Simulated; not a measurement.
**CoMo: the effect of functional**

CoMo:

```
Mo Co
1.0
     2.73039    0.00000    0.00000
    -1.36520    2.36459    0.00000
     0.00000    0.00000    4.23867
Mo Co
1 1
Cartesian
  0.0000 1.5764 0.0000
  1.3652 0.7882 2.1193
```

The cell comes from a database or a generator and needn't be the stable form of this composition.

The cell isn't the ideal one: volume scaled by 1.04.

Alike in all runs:

| Quantity | Value |
| --- | --- |
| Program | unnamed code |
| Task | single point |
| Potentials or basis | all-electron LAPW, scalar-relativistic |
| Basis error allowed | 0.001 eV/atom |
| k mesh | 11 × 11 × 7 |
| Occupations | fermi-dirac, width 0.05 eV |
| Spin | collinear spin, ferromagnetic start |
| Starting moments | [1.0, 2.0] μB |

Q: One run gave: pressure -21.0 GPa; moment 0.45 μB. Which functional did it use?
A. PBEsol
B. r2SCAN
C. LDA

A: C.

| functional | cutoff | pressure (GPa) | moment (μB) |
| --- | --- | --- | --- |
| LDA | 268 eV (chosen from the basis error) | -21.0 | 0.45 |
| PBEsol | 269 eV (chosen from the basis error) | -15.2 | 0.58 |
| r2SCAN | 269 eV (chosen from the basis error) | -7.8 | 1.19 |

Wall time of the runs with 2 atoms in the input: PBEsol single point, 31 s; LDA single point, 33 s; r2SCAN single point, 71 s. They ran on 2 threads of Arm Neoverse V2. This isn't a like-for-like benchmark. The hosts were shared with other jobs. The program was a development build.
